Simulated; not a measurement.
**Ag (fcc): from the first guess to the electronic structure**

Aim: bring Ag (fcc) to zero pressure, then compute its bands, density of states and charges.

Program: an electronic-structure code. Level of theory: DFT LDA, scalar-relativistic, plane waves, PAW. These are calculated values, not measurements.

## 1. The starting structure

The structure is cubic, space group Fm-3m (No. 225). The conventional cell has a = 4.090 Å, b = 4.090 Å, c = 4.090 Å, α = 90.00°, β = 90.00°, γ = 90.00°. Around Ag (site symmetry m-3m) lie 12 Ag at 2.89 Å.

As a file:

```
CELL_PARAMETERS angstrom
0.00000 2.04500 2.04500
2.04500 0.00000 2.04500
2.04500 2.04500 0.00000
ATOMIC_POSITIONS crystal
Ag 0.00000 0.00000 0.00000
```

## 2. At the starting volume

input.yaml

```yaml
crystal:
  lattice:
    - [0.0, 2.045, 2.045]
    - [2.045, 0.0, 2.045]
    - [2.045, 2.045, 0.0]
  atoms:
    - { symbol: Ag, position: [0.0, 0.0, 0.0] }
basis:
  ecutwfc: 420
  ecutrho_ratio: 4
kpoints:
  mp_grid: { grid: [18, 18, 18] }
hamiltonian:
  xc: lda
scf:
  occupations: { method: gaussian, width: 0.05 }
output:
  forces: true
  stress: true
  eigenvalues: true
```

Further steps of the session: A step to a new volume; Next volume: 16.012 Å³/atom; Bands and density of states at the final cell.

What does the calculation give? Wanted: space group; conventional cell; volume; pressure; gap; states at the Fermi level.

The runs gave:

```
                 quantity                                                                      value
              space group                                                            Fm-3m (No. 225)
        conventional cell  a = 4.001 Å, b = 4.001 Å, c = 4.001 Å, α = 90.00°, β = 90.00°, γ = 90.00°
                   volume                                                             16.012 Å³/atom
                 pressure                                                                   0.08 GPa
                      gap                                                               none (metal)
states at the Fermi level                                                       0.26 per eV per cell
```

What this shows: From the first run shown, the volume went from 17.10 to 16.01 Å³/atom (-6.4 %) in 3 runs, where the pressure is zero within 0.08 GPa. There is no gap at this level of theory, though with only 0.3 states per eV per cell at the Fermi level. A measured lattice constant a of Ag is 4.0857 Å (quoted in “Chemical Reactivity of Supported ZnO Clusters: Undercoordinated Zinc and Oxygen Atoms as Active Sites”, 2020, pmc:7756222); the calculated 4.001 Å misses it by -2.1 %. 3 values of this kind are on record in papers (4.085 to 4.086 Å); this one was drawn at random among those near their median. The calculation is for 0 K without zero-point motion.

**Sources of the measured values.**

From “Chemical Reactivity of Supported ZnO Clusters: Undercoordinated Zinc and Oxygen Atoms as Active Sites”, 2020, pmc:7756222, for a bulk crystal of Ag: lattice constant a 4.0857 Å.

Cost: 4 timed runs behind this (LDA single point) took 0.89 to 3.1 s of wall time each, on 4 threads (processor not recorded). The program was a development build.
